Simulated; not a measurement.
# C₁₂H₁₄O₂: single points with varied inputs

Aim: run C₁₂H₁₄O₂ under a spread of inputs, and see what each costs and gives.

Computed with an electronic-structure code, Gaussian basis. Level: the settings change from run to run.

**1. The geometry**

The structure was relaxed beforehand with PBE0-D4 in a triple-zeta def2 set.

SMILES `CC(C)C(=O)/C=C(\O)c1ccccc1`, 28 atoms, charge 0, spin multiplicity 1.

Atoms are counted from 1 here; the program's logs count them from 0.

Bond lengths: C1–C2 1.526 Å, C1–H15 1.093 Å, C1–H16 1.092 Å, C1–H17 1.093 Å, C2–C3 1.525 Å, C2–C4 1.511 Å, C2–H18 1.093 Å, C3–H19 1.093 Å, C3–H20 1.093 Å, C3–H21 1.092 Å, C4–O5 1.246 Å, C4–C6 1.429 Å, C6–C7 1.373 Å, C6–H22 1.078 Å, C7–O8 1.311 Å, C7–C9 1.469 Å, O8–H23 1.024 Å, C9–C10 1.394 Å and more. Angles: C2–C1–H15 110.1°, C2–C1–H16 111.4°, C2–C1–H17 111.4°, H15–C1–H16 108.1°, H15–C1–H17 107.8°, H16–C1–H17 108.0°, C1–C2–C3 111.6°, C1–C2–C4 110.7°, C1–C2–H18 108.8°, C3–C2–C4 111.5°, C3–C2–H18 109.0°, C4–C2–H18 104.9°, C2–C3–H19 110.0°, C2–C3–H20 111.5°, C2–C3–H21 111.5°, H19–C3–H20 107.6°, H19–C3–H21 108.1°, H20–C3–H21 108.0° and more.

**2. revPBE/def2-SVPD**

in.yaml reads:

```yaml
crystal:
  periodic: [false, false, false]
  atoms:
    - {symbol: C, position_ang: [-3.006624, 0.624939, 1.823722]}
    - {symbol: C, position_ang: [-3.032170, 0.751478, 0.303288]}
    - {symbol: C, position_ang: [-2.787389, 2.188665, -0.143418]}
    - {symbol: C, position_ang: [-2.044742, -0.201968, -0.329170]}
    - {symbol: O, position_ang: [-2.474554, -1.135520, -1.033544]}
    - {symbol: C, position_ang: [-0.645814, -0.024505, -0.100816]}
    - {symbol: C, position_ang: [0.252396, -0.894809, -0.666412]}
    - {symbol: O, position_ang: [-0.162881, -1.892560, -1.409403]}
    - {symbol: C, position_ang: [1.708735, -0.812500, -0.489645]}
    - {symbol: C, position_ang: [2.500628, -1.901224, -0.852500]}
    - {symbol: C, position_ang: [3.873809, -1.855095, -0.684895]}
    - {symbol: C, position_ang: [4.474248, -0.719563, -0.161913]}
    - {symbol: C, position_ang: [3.694109, 0.373069, 0.191474]}
    - {symbol: C, position_ang: [2.321493, 0.327252, 0.030053]}
    - {symbol: H, position_ang: [-3.777873, 1.260181, 2.266032]}
    - {symbol: H, position_ang: [-3.190910, -0.403555, 2.140875]}
    - {symbol: H, position_ang: [-2.042530, 0.936906, 2.233377]}
    - {symbol: H, position_ang: [-4.010633, 0.427195, -0.061635]}
    - {symbol: H, position_ang: [-3.564281, 2.843272, 0.258904]}
    - {symbol: H, position_ang: [-1.823705, 2.560317, 0.213740]}
    - {symbol: H, position_ang: [-2.800092, 2.276771, -1.231777]}
    - {symbol: H, position_ang: [-0.301925, 0.775888, 0.534742]}
    - {symbol: H, position_ang: [-1.183496, -1.806206, -1.414380]}
    - {symbol: H, position_ang: [2.023383, -2.781883, -1.262205]}
    - {symbol: H, position_ang: [4.478856, -2.709574, -0.964913]}
    - {symbol: H, position_ang: [5.549951, -0.682528, -0.033700]}
    - {symbol: H, position_ang: [4.159455, 1.266974, 0.590090]}
    - {symbol: H, position_ang: [1.725955, 1.193284, 0.290429]}
basis:
  gaussian: {orbitals: def2-SVPD}
hamiltonian: {xc: {name: revPBE}}
output: {forces: true}
```

Command:

```console
$ dft run in.yaml --threads 11 --pin off --events-out ev --progress --plain --max-ram 174080MiB --backend cuda --devices 0, --max-vram 75GiB
```

Log, cut to the lines that bear on the results:

```text
Functional definition: revPBE
  name "revPBE"
  cite "Zhang & Yang, Phys. Rev. Lett. 80, 890 (1998) doi:10.1103/PhysRevLett.80.890"
  cite "Perdew, Burke & Ernzerhof, Phys. Rev. Lett. 77, 3865 (1996) doi:10.1103/PhysRevLett.77.3865"
[...]
3294 factors; their error is unknown
[...]
mean field -16750.78212568 eV, -615.5798890306 hartree, gradient 4.8e-5 eV, S^2 0.000000; 0 other end points of the search recorded, 0 dependent functions left out
[...]
reference -16750.78221917 eV, -615.5798924664 hartree; 51, 51 occupied and 347, 347 virtual orbitals, 3294 factors
Total energy: -16750.78221917 eV, -615.5798924664 hartree
Atom 0 at    -3.006624     0.624939     1.823722 Å, force    -0.066926    -0.045123     0.072226 eV/Å
Atom 1 at    -3.032170     0.751478     0.303288 Å, force     0.007889     0.138742     0.105346 eV/Å
Atom 2 at    -2.787389     2.188665    -0.143418 Å, force    -0.055921     0.068145    -0.066521 eV/Å
Atom 3 at    -2.044742    -0.201968    -0.329170 Å, force     0.142106     0.741286     0.524661 eV/Å
Atom 4 at    -2.474554    -1.135520    -1.033544 Å, force    -0.649647    -1.222088    -0.927341 eV/Å
Atom 5 at    -0.645814    -0.024505    -0.100816 Å, force    -0.301126     0.368151     0.226437 eV/Å
Atom 6 at     0.252396    -0.894809    -0.666412 Å, force     0.589234     0.014765     0.045185 eV/Å
[...]
Atom 12 at     3.694109     0.373069     0.191474 Å, force     0.216818     0.397983     0.194862 eV/Å
Atom 13 at     2.321493     0.327252     0.030053 Å, force    -0.181919     0.428486     0.147080 eV/Å
Atom 14 at    -3.777873     1.260181     2.266032 Å, force    -0.348292     0.281324     0.236048 eV/Å
Atom 15 at    -3.190910    -0.403555     2.140875 Å, force    -0.088333    -0.457153     0.170318 eV/Å
Atom 16 at    -2.042530     0.936906     2.233377 Å, force     0.410750     0.142601     0.219907 eV/Å
Atom 17 at    -4.010633     0.427195    -0.061635 Å, force    -0.443560    -0.142048    -0.161252 eV/Å
Atom 18 at    -3.564281     2.843272     0.258904 Å, force    -0.343739     0.328150     0.167550 eV/Å
Atom 19 at    -1.823705     2.560317     0.213740 Å, force     0.413136     0.204774     0.152731 eV/Å
Atom 20 at    -2.800092     2.276771    -1.231777 Å, force    -0.007735     0.065896    -0.492577 eV/Å
Atom 21 at    -0.301925     0.775888     0.534742 Å, force     0.175219     0.386209     0.304929 eV/Å
Atom 22 at    -1.183496    -1.806206    -1.414380 Å, force    -0.455415    -0.053373    -0.075875 eV/Å
Atom 23 at     2.023383    -2.781883    -1.262205 Å, force    -0.212849    -0.446433    -0.196739 eV/Å
Atom 24 at     4.478856    -2.709574    -0.964913 Å, force     0.320435    -0.452347    -0.146924 eV/Å
Atom 25 at     5.549951    -0.682528    -0.033700 Å, force     0.564537     0.017972     0.067385 eV/Å
Atom 26 at     4.159455     1.266974     0.590090 Å, force     0.244078     0.467364     0.208305 eV/Å
Atom 27 at     1.725955     1.193284     0.290429 Å, force    -0.269931     0.431649     0.138742 eV/Å
Dipole moment:     0.375987     0.419318     0.347436 e Å
```

It took 3.7 s on 1 × H100 with 11 threads of AMD EPYC 7R13, shared host.

Largest force 1.666 eV/Å, dipole 3.18 D.

**3. B3LYP/def2-mTZVPP**

This run has charge +1, multiplicity 2, atoms shaken by 0.15 Å.

in.yaml reads:

```yaml
crystal:
  periodic: [false, false, false]
  atoms:
    - {symbol: C, position_ang: [-3.076233, 0.732436, 1.659224]}
    - {symbol: C, position_ang: [-2.885996, 0.741804, 0.269810]}
    - {symbol: C, position_ang: [-3.065750, 2.047196, -0.236155]}
    - {symbol: C, position_ang: [-2.186486, -0.191959, -0.431500]}
    - {symbol: O, position_ang: [-2.436640, -1.138419, -1.110283]}
    - {symbol: C, position_ang: [-0.539094, 0.046765, -0.230994]}
    - {symbol: C, position_ang: [0.376325, -0.805603, -0.765433]}
    - {symbol: O, position_ang: [-0.217573, -1.831363, -1.482744]}
    - {symbol: C, position_ang: [1.518542, -0.926418, -0.484604]}
    - {symbol: C, position_ang: [2.596389, -1.619000, -0.635975]}
    - {symbol: C, position_ang: [3.960076, -1.921632, -0.733202]}
    - {symbol: C, position_ang: [4.650751, -0.740544, -0.393732]}
    - {symbol: C, position_ang: [3.766438, 0.175954, 0.044333]}
    - {symbol: C, position_ang: [2.265381, 0.382055, 0.101225]}
    - {symbol: H, position_ang: [-3.627862, 1.383544, 2.251579]}
    - {symbol: H, position_ang: [-3.309656, -0.514635, 2.446073]}
    - {symbol: H, position_ang: [-2.187769, 1.040824, 2.313853]}
    - {symbol: H, position_ang: [-3.832133, 0.121710, -0.122434]}
    - {symbol: H, position_ang: [-3.612530, 2.852608, 0.425898]}
    - {symbol: H, position_ang: [-2.008820, 2.656468, 0.062791]}
    - {symbol: H, position_ang: [-2.778951, 2.579272, -1.098788]}
    - {symbol: H, position_ang: [-0.226392, 0.817301, 0.480769]}
    - {symbol: H, position_ang: [-1.271128, -1.944959, -1.342864]}
    - {symbol: H, position_ang: [2.082036, -2.742878, -1.106745]}
    - {symbol: H, position_ang: [4.588106, -2.869314, -0.818133]}
    - {symbol: H, position_ang: [5.633921, -0.554003, -0.208665]}
    - {symbol: H, position_ang: [4.024470, 1.460208, 0.529708]}
    - {symbol: H, position_ang: [1.875734, 0.984822, 0.187074]}
basis:
  gaussian: {orbitals: def2-mTZVPP}
total_charge: 1
magnetization: {spin_polarized: true, initial_magnetization: 1}
hamiltonian: {xc: {name: B3LYP}}
```

Launched as before.

Log, cut to the lines that bear on the results:

```text
Functional definition: B3LYP
  name "B3LYP"
  cite "Stephens, Devlin, Chabalowski & Frisch, J. Phys. Chem. 98, 11623 (1994) doi:10.1021/j100096a001"
  cite "Becke, Phys. Rev. A 38, 3098 (1988) doi:10.1103/PhysRevA.38.3098"
  cite "Lee, Yang & Parr, Phys. Rev. B 37, 785 (1988) doi:10.1103/PhysRevB.37.785"
  cite "Vosko, Wilk & Nusair, Can. J. Phys. 58, 1200 (1980) doi:10.1139/p80-159"
[...]
3322 factors; their error is unknown
[...]
mean field -16744.39538098 eV, -615.3451804924 hartree, gradient 3.9e-5 eV, S^2 0.793813; 3 other end points of the search recorded, 0 dependent functions left out
reference -16744.39578103 eV, -615.3451951937 hartree; 51, 50 occupied and 295, 296 virtual orbitals, 3322 factors
Total energy: -16744.39578103 eV, -615.3451951937 hartree
```

Wall time 7 s (1 × H100 with 11 threads of AMD EPYC 7R13, shared host).

⟨S²⟩ 0.794.

**4. B2GP-PLYP/def2-SVP**

Set apart from the defaults: charge -1, multiplicity 2, atoms shaken by 0.08 Å, a grid of angular degree 23.

in.yaml reads:

```yaml
crystal:
  periodic: [false, false, false]
  atoms:
    - {symbol: C, position_ang: [-3.018554, 0.689548, 1.863100]}
    - {symbol: C, position_ang: [-2.980226, 0.773028, 0.326376]}
    - {symbol: C, position_ang: [-2.819629, 2.300756, -0.177873]}
    - {symbol: C, position_ang: [-1.841173, -0.099513, -0.420873]}
    - {symbol: O, position_ang: [-2.397006, -0.997400, -0.878182]}
    - {symbol: C, position_ang: [-0.667236, -0.073085, 0.036531]}
    - {symbol: C, position_ang: [0.263632, -0.897837, -0.768899]}
    - {symbol: O, position_ang: [-0.175991, -1.820861, -1.517987]}
    - {symbol: C, position_ang: [1.701432, -0.794467, -0.403923]}
    - {symbol: C, position_ang: [2.368888, -1.864773, -0.772979]}
    - {symbol: C, position_ang: [3.827332, -1.820691, -0.626133]}
    - {symbol: C, position_ang: [4.487121, -0.653668, -0.079005]}
    - {symbol: C, position_ang: [3.696500, 0.401395, 0.313773]}
    - {symbol: C, position_ang: [2.316777, 0.316546, -0.055348]}
    - {symbol: H, position_ang: [-3.795911, 1.163259, 2.314181]}
    - {symbol: H, position_ang: [-3.200418, -0.382888, 2.060815]}
    - {symbol: H, position_ang: [-2.086163, 0.988571, 2.201441]}
    - {symbol: H, position_ang: [-4.074595, 0.243445, -0.054750]}
    - {symbol: H, position_ang: [-3.556768, 2.817933, 0.325055]}
    - {symbol: H, position_ang: [-1.859073, 2.529354, 0.173487]}
    - {symbol: H, position_ang: [-2.656253, 2.413266, -1.182033]}
    - {symbol: H, position_ang: [-0.244772, 0.831898, 0.527844]}
    - {symbol: H, position_ang: [-1.024582, -1.791627, -1.408558]}
    - {symbol: H, position_ang: [2.143141, -2.927896, -1.238458]}
    - {symbol: H, position_ang: [4.507177, -2.639926, -1.053627]}
    - {symbol: H, position_ang: [5.582315, -0.560275, 0.077540]}
    - {symbol: H, position_ang: [4.074706, 1.265091, 0.620902]}
    - {symbol: H, position_ang: [1.711146, 1.132915, 0.387123]}
basis:
  gaussian: {orbitals: def2-SVP, final_grid: {core_spheres: 8, valence_spheres: 7, degree: 23}}
total_charge: -1
magnetization: {spin_polarized: true, initial_magnetization: 1}
hamiltonian: {xc: {name: B2GP-PLYP}}
output: {forces: true}
```

Command:

```console
$ dft run in.yaml --threads 11 --pin off --events-out ev --progress --plain --max-ram 174080MiB --backend cpu
```

Log, cut to the lines that bear on the results:

```text
Functional definition: B2GP-PLYP
  name "B2GP-PLYP"
  cite "Karton, Tarnopolsky, Lamère, Schatz & Martin, J. Phys. Chem. A 112, 12868 (2008) doi:10.1021/jp801805p"
  cite "Becke, Phys. Rev. A 38, 3098 (1988) doi:10.1103/PhysRevA.38.3098"
  cite "Lee, Yang & Parr, Phys. Rev. B 37, 785 (1988) doi:10.1103/PhysRevB.37.785"
[...]
2730 factors; integrals over basis functions are off by at most 1.3e-3 eV
[...]
mean field -16703.65619623 eV, -613.8480430667 hartree, gradient 2.9e-6 eV, S^2 0.882967; 2 other end points of the search recorded, 0 dependent functions left out
14 core orbitals not correlated: weight in the atoms' cores, before any rotation towards them, 1.000 or more for the frozen orbitals, at most 0.000 for the correlated occupied ones
reference -16703.65644573 eV, -613.8480522355 hartree; 38, 37 occupied and 214, 215 virtual orbitals, 2730 factors
[...]
Atom 18 at    -3.556768     2.817933     0.325055 Å, force    -1.832612     2.148565     0.597300 eV/Å
Atom 19 at    -1.859073     2.529354     0.173487 Å, force     1.679987     0.910102     1.280982 eV/Å
Atom 20 at    -2.656253     2.413266    -1.182033 Å, force    -0.695525     0.233658    -3.242806 eV/Å
Atom 21 at    -0.244772     0.831898     0.527844 Å, force    -0.310952    -0.800259    -0.216082 eV/Å
Atom 22 at    -1.024582    -1.791627    -1.408558 Å, force    -9.571373    -0.075702     0.735949 eV/Å
Atom 23 at     2.143141    -2.927896    -1.238458 Å, force    -0.868968     2.680745     1.062994 eV/Å
Atom 24 at     4.507177    -2.639926    -1.053627 Å, force    -1.201705     0.870683     0.801050 eV/Å
Atom 25 at     5.582315    -0.560275     0.077540 Å, force    -0.508410    -0.506943    -0.278293 eV/Å
Atom 26 at     4.074706     1.265091     0.620902 Å, force     1.749864     4.038253     1.776380 eV/Å
Atom 27 at     1.711146     1.132915     0.387123 Å, force     0.118443    -0.129754    -0.829245 eV/Å
Dipole moment:     0.272488     0.362410     0.251977 e Å
```

Run time: 40 s. Hardware: 11 threads of AMD EPYC 7R13, shared host; peak memory 2.1 GiB.

Largest force 12.807 eV/Å, ⟨S²⟩ 0.883. The spin excess of 0.13 shows a contaminated determinant.

**5. r2SCAN/def2-TZVPD**

Options: coordinates scaled by 1.12, D3(BJ) with three-body dispersion, the search for lower states set to light.

in.yaml reads:

```yaml
crystal:
  periodic: [false, false, false]
  atoms:
    - {symbol: C, position_ang: [-3.367419, 0.699932, 2.042569]}
    - {symbol: C, position_ang: [-3.396030, 0.841656, 0.339683]}
    - {symbol: C, position_ang: [-3.121876, 2.451305, -0.160628]}
    - {symbol: C, position_ang: [-2.290111, -0.226205, -0.368671]}
    - {symbol: O, position_ang: [-2.771501, -1.271782, -1.157569]}
    - {symbol: C, position_ang: [-0.723312, -0.027446, -0.112914]}
    - {symbol: C, position_ang: [0.282684, -1.002186, -0.746382]}
    - {symbol: O, position_ang: [-0.182427, -2.119667, -1.578531]}
    - {symbol: C, position_ang: [1.913783, -0.910000, -0.548402]}
    - {symbol: C, position_ang: [2.800704, -2.129371, -0.954800]}
    - {symbol: C, position_ang: [4.338666, -2.077706, -0.767083]}
    - {symbol: C, position_ang: [5.011158, -0.805911, -0.181342]}
    - {symbol: C, position_ang: [4.137402, 0.417837, 0.214451]}
    - {symbol: C, position_ang: [2.600073, 0.366522, 0.033659]}
    - {symbol: H, position_ang: [-4.231218, 1.411403, 2.537956]}
    - {symbol: H, position_ang: [-3.573819, -0.451981, 2.397780]}
    - {symbol: H, position_ang: [-2.287634, 1.049334, 2.501382]}
    - {symbol: H, position_ang: [-4.491909, 0.478458, -0.069032]}
    - {symbol: H, position_ang: [-3.991995, 3.184465, 0.289973]}
    - {symbol: H, position_ang: [-2.042550, 2.867555, 0.239389]}
    - {symbol: H, position_ang: [-3.136103, 2.549983, -1.379591]}
    - {symbol: H, position_ang: [-0.338156, 0.868994, 0.598912]}
    - {symbol: H, position_ang: [-1.325515, -2.022950, -1.584105]}
    - {symbol: H, position_ang: [2.266189, -3.115709, -1.413670]}
    - {symbol: H, position_ang: [5.016319, -3.034723, -1.080702]}
    - {symbol: H, position_ang: [6.215945, -0.764432, -0.037745]}
    - {symbol: H, position_ang: [4.658590, 1.419011, 0.660901]}
    - {symbol: H, position_ang: [1.933070, 1.336479, 0.325280]}
basis:
  gaussian: {orbitals: def2-TZVPD}
hamiltonian: {xc: {name: r2SCAN}, dispersion: d3bjatm}
scf: {lower_state_search: light}
```

Command:

```console
$ dft run in.yaml --threads 11 --pin off --events-out ev --progress --plain --max-ram 174080MiB --backend cuda --devices 0, --max-vram 75GiB
```

Log:

```text
Functional definition: r2SCAN
  name "r2SCAN"
  cite "Furness, Kaplan, Ning, Perdew & Sun, J. Phys. Chem. Lett. 11, 8208 (2020) doi:10.1021/acs.jpclett.0c02405"
  cite "Furness, Kaplan, Ning, Perdew & Sun, J. Phys. Chem. Lett. 11, 9248 (2020) doi:10.1021/acs.jpclett.0c03077"
  parent r2scan
  parameter k0 = 0.174
  parameter k1 = 0.065
  parameter a1 = 4.9479
  exchange = r2scan_x(k0 = k0, k1 = k1, a1 = a1)
  correlation = r2scan_c
3170 factors; their error is unknown
mean field evaluation 1: about -16735.1350 eV, gradient 9.0e1 eV
mean field evaluation 2: about -16700.1284 eV, gradient 1.5e2 eV
mean field evaluation 4: about -16753.4652 eV, gradient 1.3e1 eV
mean field evaluation 8: about -16753.8904 eV, gradient 5.8e-1 eV
mean field evaluation 16: about -16753.8131 eV, gradient 2.7e-2 eV
mean field -16753.81313339 eV, -615.6912765096 hartree, gradient 3.9e-5 eV, S^2 0.000000; 0 other end points of the search recorded, 0 dependent functions left out
reference -16753.81316123 eV, -615.6912775329 hartree; 51, 51 occupied and 599, 599 virtual orbitals, 3170 factors
Total energy: -16754.04769098 eV, -615.6998963420 hartree
```

Wall time 4.2 s (1 × H100 with 11 threads of AMD EPYC 7R13, shared host).

**6. revPBE/6-31G**

This run has atoms shaken by 0.03 Å, high accuracy.

in.yaml reads:

```yaml
crystal:
  periodic: [false, false, false]
  atoms:
    - {symbol: C, position_ang: [-2.987192, 0.598075, 1.870096]}
    - {symbol: C, position_ang: [-3.038294, 0.727476, 0.306531]}
    - {symbol: C, position_ang: [-2.850194, 2.208319, -0.149078]}
    - {symbol: C, position_ang: [-2.017642, -0.228062, -0.407994]}
    - {symbol: O, position_ang: [-2.444426, -1.164813, -1.040857]}
    - {symbol: C, position_ang: [-0.682082, -0.022483, -0.103770]}
    - {symbol: C, position_ang: [0.321385, -0.886552, -0.671367]}
    - {symbol: O, position_ang: [-0.169451, -1.887494, -1.368126]}
    - {symbol: C, position_ang: [1.688928, -0.856523, -0.508029]}
    - {symbol: C, position_ang: [2.500895, -1.930383, -0.868464]}
    - {symbol: C, position_ang: [3.822066, -1.854140, -0.665623]}
    - {symbol: C, position_ang: [4.416419, -0.701509, -0.134111]}
    - {symbol: C, position_ang: [3.753127, 0.377147, 0.184645]}
    - {symbol: C, position_ang: [2.310050, 0.360690, 0.029007]}
    - {symbol: H, position_ang: [-3.751143, 1.304246, 2.297824]}
    - {symbol: H, position_ang: [-3.168639, -0.432437, 2.108280]}
    - {symbol: H, position_ang: [-2.026231, 0.974019, 2.231599]}
    - {symbol: H, position_ang: [-3.991974, 0.422723, -0.064830]}
    - {symbol: H, position_ang: [-3.547731, 2.862285, 0.272843]}
    - {symbol: H, position_ang: [-1.873016, 2.558746, 0.202867]}
    - {symbol: H, position_ang: [-2.806589, 2.280333, -1.249722]}
    - {symbol: H, position_ang: [-0.287988, 0.738188, 0.560127]}
    - {symbol: H, position_ang: [-1.154449, -1.810043, -1.478389]}
    - {symbol: H, position_ang: [2.048690, -2.799402, -1.279534]}
    - {symbol: H, position_ang: [4.490253, -2.688349, -1.017638]}
    - {symbol: H, position_ang: [5.559624, -0.671196, -0.018982]}
    - {symbol: H, position_ang: [4.147186, 1.271227, 0.583543]}
    - {symbol: H, position_ang: [1.757534, 1.192962, 0.253387]}
basis:
  gaussian: {orbitals: 6-31G}
hamiltonian: {xc: {name: revPBE}}
accuracy: high
output: {forces: true}
```

Command:

```console
$ dft run in.yaml --threads 11 --pin off --events-out ev --progress --plain --max-ram 174080MiB --backend cpu
```

Log, cut to the lines that bear on the results:

```text
Functional definition: revPBE
  name "revPBE"
  cite "Zhang & Yang, Phys. Rev. Lett. 80, 890 (1998) doi:10.1103/PhysRevLett.80.890"
  cite "Perdew, Burke & Ernzerhof, Phys. Rev. Lett. 77, 3865 (1996) doi:10.1103/PhysRevLett.77.3865"
[...]
4164 factors; integrals over basis functions are off by at most 2.2e-8 eV
[...]
mean field -16756.25986310 eV, -615.7811921682 hartree, gradient 5.5e-8 eV, S^2 0.000000; 0 other end points of the search recorded, 0 dependent functions left out
[...]
reference -16756.25986802 eV, -615.7811923488 hartree; 51, 51 occupied and 103, 103 virtual orbitals, 4164 factors
Total energy: -16756.25986802 eV, -615.7811923488 hartree
Atom 0 at    -2.987192     0.598075     1.870096 Å, force    -0.501921     1.564634    -1.177869 eV/Å
Atom 1 at    -3.038294     0.727476     0.306531 Å, force     0.865262     0.800571    -0.102036 eV/Å
[...]
Atom 18 at    -3.547731     2.862285     0.272843 Å, force    -1.772000     1.202232     0.644722 eV/Å
Atom 19 at    -1.873016     2.558746     0.202867 Å, force     0.414248     0.178118     0.093170 eV/Å
Atom 20 at    -2.806589     2.280333    -1.249722 Å, force    -0.339933     0.114431     0.014749 eV/Å
Atom 21 at    -0.287988     0.738188     0.560127 Å, force    -0.513210     0.375410     0.103472 eV/Å
Atom 22 at    -1.154449    -1.810043    -1.478389 Å, force    -1.546612    -0.088131     0.031587 eV/Å
Atom 23 at     2.048690    -2.799402    -1.279534 Å, force    -0.491418    -0.872497    -0.459236 eV/Å
Atom 24 at     4.490253    -2.688349    -1.017638 Å, force    -0.546241     0.618989     0.498187 eV/Å
Atom 25 at     5.559624    -0.671196    -0.018982 Å, force    -1.414802    -0.286545    -0.173160 eV/Å
Atom 26 at     4.147186     1.271227     0.583543 Å, force     0.955113     1.062441     0.455652 eV/Å
Atom 27 at     1.757534     1.192962     0.253387 Å, force    -1.586306     2.240828     0.593724 eV/Å
Dipole moment:     0.587411     0.409827     0.291275 e Å
```

Run time: 6 s. Hardware: 11 threads of AMD EPYC 7R13, shared host.

Largest force 7.030 eV/Å, dipole 3.71 D.

(Continued in part 2 of 2.)
